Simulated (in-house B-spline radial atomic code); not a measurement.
**Rn⁵⁷⁺: ionisation energy by several methods**

How far do functionals differ on the ionisation energy of Rn⁵⁷⁺? Each run solves Rn⁵⁷⁺ and then the next ion ([Ar] 3d10).

Program: in-house B-spline radial atomic code version 1. Level of theory: scalar-relativistic (X2C), several functionals, spin-polarised; spherical all-electron atom at the radial basis limit. These are calculated values, not measurements, unless marked.

## (1) The system

* element: radon (Z = 86)
* charge: +57
* electrons: 29
* configuration: [Ar] 3d10 4s1
* nucleus: Fermi, rms radius 5.691 fm

The outer shells:

[Ar] 3d10 4s1
```
[Ar] core
3d [↑↓][↑↓][↑↓][↑↓][↑↓]
4s [↑ ]
```

Where spins are not typed, each open shell is filled with up spins first.

## (2) B3LYP, a global hybrid

Settings, as recorded:

```ini
Z = 86
electrons = 29.0
configuration = [Ar] 3d10 4s1
hamiltonian = x2c
method = b3lyp
spin_polarised = True
nucleus = fermi
rms_radius = 5.6915
mass_number = 222
atomic_mass = 222.017576017
speed_of_light = 137.035999084
```

Main fields of the result record, rounded:

```text
{
  "status": "converged",
  "scf [iteration, energy, orbital gradient]": [
    [1, -20803.2318838, 9.79],
    [2, -20905.8051867, 1.49],
    [3, -20908.074183, 0.622],
    [4, -20908.4794868, 0.26],
    [5, -20908.5639516, 0.0422],
    [6, -20908.5662712, 0.000192],
    [7, -20908.5662712, 9.01e-07],
    [8, -20908.5662712, 1.32e-08]
  ],
  "energy [hartree]": {"total": -20908.5662712, "kinetic": 25205.2275031, "nuclear": -49278.7371982, "coulomb": 3465.75218227, "exact_exchange": -59.5829607932, "xc": -241.225797583},
  "orbitals [hartree, bohr; first row names the columns]": [
    ["name", "occ", "eps", "<r>", "<r^2>", "<1/r>", "r_max"],
    ["1s up", 1.0, -3738.604, 0.014141, 0.00028569, 123.88, 0.0080854],
    ["1s down", 1.0, -3738.4891, 0.014141, 0.00028571, 123.88, 0.0080857],
    ["2s up", 1.0, -781.38898, 0.06215, 0.0046436, 29.451, 0.053142],
    ["2s down", 1.0, -781.31417, 0.062154, 0.0046441, 29.448, 0.053147],
    ["2p up", 3.0, -685.07186, 0.057076, 0.0040029, 22.704, 0.044043],
    ["2p down", 3.0, -685.02623, 0.057076, 0.0040029, 22.704, 0.044044],
    ["3s up", 1.0, -277.82353, 0.15928, 0.029125, 10.723, 0.14929],
    ["3s down", 1.0, -277.71083, 0.15929, 0.029126, 10.72, 0.14933],
    ["3p up", 3.0, -250.06426, 0.16062, 0.029964, 8.9387, 0.1493],
    ["3p down", 3.0, -249.9842, 0.16056, 0.029942, 8.9409, 0.1493],
    ["3d up", 5.0, -223.12105, 0.14563, 0.024645, 8.1773, 0.12132],
    ["3d down", 5.0, -223.05869, 0.14558, 0.024624, 8.1792, 0.12132],
    ["4s up", 1.0, -138.28354, 0.31375, 0.11097, 5.1855, 0.31265]
  ],
  "sum_r [bohr^k]": {"-1": 604.9374, "1": 3.546946, "2": 0.6291611},
  "radius_at_0.001 [bohr]": 0.7314,
  "radius_enclosing [bohr]": {"0.5": 0.1134, "0.9": 0.224, "0.99": 0.3741},
  "slater [hartree]": {
    "F0(3d up,3d up)": 6.213,
    "F2(3d up,3d up)": 3.1864,
    "F4(3d up,3d up)": 2.0552,
    "F0(3d up,3d down)": 6.214,
    "F2(3d up,3d down)": 3.1871,
    "F4(3d up,3d down)": 2.0557,
    "F0(3d up,4s up)": 3.5671,
    "G2(3d up,4s up)": 0.35105,
    "F0(3d down,3d down)": 6.215,
    "F2(3d down,3d down)": 3.1878,
    "F4(3d down,3d down)": 2.0562,
    "F0(3d down,4s up)": 3.5673,
    "F0(4s up,4s up)": 2.8543
  },
  "ionisation_energy [hartree]": 139.277131
}
```

Wall time 0.23 s (1 thread, shared host).

The run also solves the next ion with the same method; the record keeps the difference, ionisation_energy. radius_at_0.001 is where the density falls to 0.001 electrons per bohr³.

Radial density 4πr²n(r) and radial functions P(r) = rR(r):

| r (bohr) | 4πr²n | 3d down | 4s up |
| --- | --- | --- | --- |
| 0.00118 | 31.54 | 0.0002 | 0.4208 |
| 0.00168 | 46.17 | 0.0004 | 0.5052 |
| 0.00241 | 65.73 | 0.0009 | 0.5946 |
| 0.00346 | 88.88 | 0.0024 | 0.6745 |
| 0.00496 | 111.4 | 0.0061 | 0.7206 |
| 0.00711 | 126.1 | 0.0154 | 0.6949 |
| 0.0102 | 125.4 | 0.0385 | 0.5452 |
| 0.0146 | 111.4 | 0.0932 | 0.2257 |
| 0.0209 | 105.2 | 0.2167 | -0.2601 |
| 0.0300 | 129.5 | 0.4756 | -0.7741 |
| 0.0430 | 159.7 | 0.9484 | -0.9606 |
| 0.0616 | 141.9 | 1.6563 | -0.4159 |
| 0.0884 | 117.0 | 2.4089 | 0.7561 |
| 0.127 | 136.9 | 2.7061 | 1.3571 |
| 0.182 | 95.91 | 2.1268 | 0.1117 |
| 0.260 | 25.98 | 1.0258 | -1.8253 |
| 0.373 | 4.701 | 0.2416 | -1.8894 |
| 0.535 | 0.3859 | 0.0205 | -0.6157 |
| 0.766 | 0.003047 | 0.0004 | -0.0552 |
| 1.10 | 7.111e-07 | 0.0000 | -0.0008 |

On the record's full grid the radial density has clear maxima near r = 0.0085, 0.043, 0.13 bohr.

X-ray form factor of the spherical density:

| sinθ/λ (1/Å) | f (electrons) |
| --- | --- |
| 0 | 29.000 |
| 0.1 | 28.954 |
| 0.2 | 28.816 |
| 0.3 | 28.588 |
| 0.4 | 28.274 |
| 0.6 | 27.408 |
| 0.8 | 26.270 |
| 1 | 24.919 |
| 1.4 | 21.838 |
| 1.8 | 18.626 |
| 2.5 | 13.595 |
| 4 | 7.263 |
| 6 | 4.762 |

## (3) PBEsol, a GGA

Changes to the settings of step 2:

```diff
@@ -4,3 +4,3 @@
 hamiltonian = x2c
-method = b3lyp
+method = pbesol
 spin_polarised = True
```

From the record:

```text
{
  "status": "converged",
  "iterations": 7,
  "energy [hartree]": {"total": -20902.0533135, "kinetic": 25196.1513453, "nuclear": -49269.2271345, "coulomb": 3465.26266052, "xc": -294.240184785},
  "orbitals [hartree, bohr; first row names the columns]": [
    ["name", "occ", "eps", "<r>"],
    ["1s up", 1.0, -3731.3589, 0.014147],
    ["1s down", 1.0, -3731.2724, 0.014147],
    ["2s up", 1.0, -778.852, 0.062178],
    ["2s down", 1.0, -778.80799, 0.062179],
    ["2p up", 3.0, -683.04134, 0.057082],
    ["2p down", 3.0, -683.00186, 0.057083],
    ["3s up", 1.0, -276.67665, 0.1594],
    ["3s down", 1.0, -276.60679, 0.15935],
    ["3p up", 3.0, -249.16389, 0.16067],
    ["3p down", 3.0, -249.09035, 0.16061],
    ["3d up", 5.0, -222.4428, 0.14564],
    ["3d down", 5.0, -222.37934, 0.14558],
    ["4s up", 1.0, -138.02963, 0.31356]
  ],
  "sum_r [bohr^k]": {"-1": 604.8113, "1": 3.547373, "2": 0.6292871},
  "ionisation_energy [hartree]": 139.257672
}
```

Run time: 0.15 s. Hardware: 1 thread, shared host.

## (4) RPBE, a GGA

Changes to the settings of step 3:

```diff
@@ -4,3 +4,3 @@
 hamiltonian = x2c
-method = pbesol
+method = rpbe,pbe
 spin_polarised = True
```

From the record:

```text
{
  "status": "converged",
  "iterations": 8,
  "energy [hartree]": {"total": -20909.6650205, "kinetic": 25211.0801786, "nuclear": -49284.5413021, "coulomb": 3465.7177124, "xc": -301.92160942},
  "orbitals [hartree, bohr; first row names the columns]": [
    ["name", "occ", "eps", "<r>"],
    ["1s up", 1.0, -3732.9226, 0.01414],
    ["1s down", 1.0, -3732.8426, 0.014141],
    ["2s up", 1.0, -779.13701, 0.062156],
    ["2s down", 1.0, -779.09496, 0.062157],
    ["2p up", 3.0, -683.11816, 0.057076],
    ["2p down", 3.0, -683.0801, 0.057077],
    ["3s up", 1.0, -276.79406, 0.15933],
    ["3s down", 1.0, -276.72265, 0.15929],
    ["3p up", 3.0, -249.21858, 0.16064],
    ["3p down", 3.0, -249.14445, 0.16058],
    ["3d up", 5.0, -222.4707, 0.14563],
    ["3d down", 5.0, -222.40747, 0.14558],
    ["4s up", 1.0, -138.02078, 0.31364]
  ],
  "sum_r [bohr^k]": {"-1": 605.0308, "1": 3.546994, "2": 0.6291855},
  "ionisation_energy [hartree]": 139.30051
}
```

Wall time 0.16 s (1 thread, shared host).

## (5) r2SCAN, a meta-GGA

Changes to the settings of step 4:

```diff
@@ -4,3 +4,3 @@
 hamiltonian = x2c
-method = rpbe,pbe
+method = r2scan
 spin_polarised = True
```

From the record:

```text
{
  "status": "converged",
  "iterations": 6,
  "energy [hartree]": {"total": -20908.6339125, "kinetic": 25204.6532864, "nuclear": -49278.1178758, "coulomb": 3465.7239145, "xc": -300.893237544},
  "orbitals [hartree, bohr; first row names the columns]": [
    ["name", "occ", "eps", "<r>"],
    ["1s up", 1.0, -3736.6048, 0.014144],
    ["1s down", 1.0, -3736.516, 0.014144],
    ["2s up", 1.0, -780.86979, 0.062147],
    ["2s down", 1.0, -780.82874, 0.062148],
    ["2p up", 3.0, -684.47654, 0.057081],
    ["2p down", 3.0, -684.439, 0.057082],
    ["3s up", 1.0, -277.63126, 0.15923],
    ["3s down", 1.0, -277.56385, 0.15922],
    ["3p up", 3.0, -249.82476, 0.16056],
    ["3p down", 3.0, -249.74995, 0.16051],
    ["3d up", 5.0, -222.78108, 0.14567],
    ["3d down", 5.0, -222.70358, 0.14559],
    ["4s up", 1.0, -138.00916, 0.31391]
  ],
  "sum_r [bohr^k]": {"-1": 604.9214, "1": 3.546929, "2": 0.6291416},
  "ionisation_energy [hartree]": 139.060615
}
```

Run time: 0.32 s. Hardware: 1 thread, shared host.

Meta-GGA runs start from a PBE run whose iterations are not counted.

## (6) revTPSS, a meta-GGA

Changes to the settings of step 5:

```diff
@@ -4,3 +4,3 @@
 hamiltonian = x2c
-method = r2scan
+method = revtpss,revtpss
 spin_polarised = True
```

From the record:

```text
{
  "status": "converged",
  "iterations": 8,
  "energy [hartree]": {"total": -20906.3519399, "kinetic": 25202.6308729, "nuclear": -49275.6888927, "coulomb": 3465.27797217, "xc": -298.571892323},
  "orbitals [hartree, bohr; first row names the columns]": [
    ["name", "occ", "eps", "<r>"],
    ["1s up", 1.0, -3734.8192, 0.014138],
    ["1s down", 1.0, -3734.7292, 0.014138],
    ["2s up", 1.0, -779.38137, 0.062147],
    ["2s down", 1.0, -779.33539, 0.062149],
    ["2p up", 3.0, -683.16917, 0.05708],
    ["2p down", 3.0, -683.12862, 0.057081],
    ["3s up", 1.0, -276.97991, 0.15933],
    ["3s down", 1.0, -276.9177, 0.15929],
    ["3p up", 3.0, -249.30839, 0.16065],
    ["3p down", 3.0, -249.24022, 0.16059],
    ["3d up", 5.0, -222.46467, 0.14567],
    ["3d down", 5.0, -222.40031, 0.14561],
    ["4s up", 1.0, -137.9765, 0.3137]
  ],
  "sum_r [bohr^k]": {"-1": 604.9015, "1": 3.54745, "2": 0.6293278},
  "ionisation_energy [hartree]": 139.165546
}
```

It took 0.25 s on 1 thread, shared host.

## (7) Hartree-Fock

Changes to the settings of step 6:

```diff
@@ -4,3 +4,3 @@
 hamiltonian = x2c
-method = revtpss,revtpss
+method = hf
 spin_polarised = True
```

From the record:

```text
{
  "status": "converged",
  "iterations": 8,
  "energy [hartree]": {"total": -20905.6891782, "kinetic": 25196.5797911, "nuclear": -49270.2150984, "coulomb": 3465.9073018, "exact_exchange": -297.961172694},
  "orbitals [hartree, bohr; first row names the columns]": [
    ["name", "occ", "eps", "<r>"],
    ["1s up", 1.0, -3761.8377, 0.014136],
    ["1s down", 1.0, -3761.6028, 0.014137],
    ["2s up", 1.0, -790.42789, 0.062099],
    ["2s down", 1.0, -790.2266, 0.062115],
    ["2p up", 3.0, -692.47033, 0.057088],
    ["2p down", 3.0, -692.39661, 0.057088],
    ["3s up", 1.0, -282.06879, 0.15896],
    ["3s down", 1.0, -281.77395, 0.15916],
    ["3p up", 3.0, -253.42208, 0.16046],
    ["3p down", 3.0, -253.30154, 0.16043],
    ["3d up", 5.0, -225.64227, 0.14564],
    ["3d down", 5.0, -225.57359, 0.14561],
    ["4s up", 1.0, -138.95427, 0.31462]
  ],
  "sum_r [bohr^k]": {"-1": 604.802, "1": 3.546615, "2": 0.6290738},
  "ionisation_energy [hartree]": 138.944953
}
```

It took 0.2 s on 1 thread, shared host.

## (8) LC-ωPBE, a range-separated hybrid

Changes to the settings of step 7:

```diff
@@ -4,3 +4,3 @@
 hamiltonian = x2c
-method = hf
+method = lc_wpbe
 spin_polarised = True
```

From the record:

```text
{
  "status": "converged",
  "iterations": 8,
  "energy [hartree]": {"total": -20908.5168164, "kinetic": 25208.9664412, "nuclear": -49282.2428334, "coulomb": 3465.51726343, "exact_exchange": -6.5369484165, "xc": -294.220739337},
  "orbitals [hartree, bohr; first row names the columns]": [
    ["name", "occ", "eps", "<r>"],
    ["1s up", 1.0, -3733.0838, 0.014141],
    ["1s down", 1.0, -3733.0037, 0.014141],
    ["2s up", 1.0, -779.31509, 0.062156],
    ["2s down", 1.0, -779.27364, 0.062157],
    ["2p up", 3.0, -683.31011, 0.057075],
    ["2p down", 3.0, -683.27186, 0.057076],
    ["3s up", 1.0, -277.00287, 0.15934],
    ["3s down", 1.0, -276.93158, 0.15931],
    ["3p up", 3.0, -249.43009, 0.16065],
    ["3p down", 3.0, -249.3559, 0.1606],
    ["3d up", 5.0, -222.67332, 0.14565],
    ["3d down", 5.0, -222.60953, 0.14559],
    ["4s up", 1.0, -138.32407, 0.31357]
  ],
  "sum_r [bohr^k]": {"-1": 604.9982, "1": 3.547226, "2": 0.6292473},
  "ionisation_energy [hartree]": 139.350217
}
```

Run time: 0.36 s. Hardware: 1 thread, shared host.

## (9) Results

| method | rung | total energy (hartree) | ΔSCF (eV) | −ε highest (eV) | ΔSCF less tabulated (eV) |
| --- | --- | --- | --- | --- | --- |
| PBEsol | GGA | -20902.0533 | 3789.39 | 3755.98 (4s up) | +12.39 |
| RPBE | GGA | -20909.6650 | 3790.56 | 3755.74 (4s up) | +13.56 |
| r2SCAN | meta-GGA | -20908.6339 | 3784.03 | 3755.42 (4s up) | +7.03 |
| revTPSS | meta-GGA | -20906.3519 | 3786.89 | 3754.53 (4s up) | +9.89 |
| B3LYP | global hybrid | -20908.5663 | 3789.92 | 3762.89 (4s up) | +12.92 |
| LC-ωPBE | range-separated hybrid | -20908.5168 | 3791.91 | 3763.99 (4s up) | +14.91 |
| Hartree-Fock | Hartree-Fock | -20905.6892 | 3780.88 | 3781.14 (4s up) | +3.88 |

**Reading.** Tables give 3777 ± 3 eV (semi-empirical; NIST Atomic Spectra Database) for the ionisation energy. Hartree-Fock misses by +3.88 eV, the least, and LC-ωPBE by +14.91 eV (0.39 %), the most. Relativistic terms that these runs lack can be as large as the gaps between close methods, so the nearest may be so by luck. Spin-orbit coupling is left out.

Cost against accuracy (CPU time on one thread of a shared host; * marks runs that also wrote radial tables):

| method | CPU time | miss (eV) |
| --- | --- | --- |
| PBEsol* | 0.15 s | +12.39 |
| RPBE* | 0.16 s | +13.56 |
| Hartree-Fock | 0.2 s | +3.88 |
| B3LYP* | 0.23 s | +12.92 |
| revTPSS | 0.24 s | +9.89 |
| r2SCAN | 0.31 s | +7.03 |
| LC-ωPBE | 0.35 s | +14.91 |
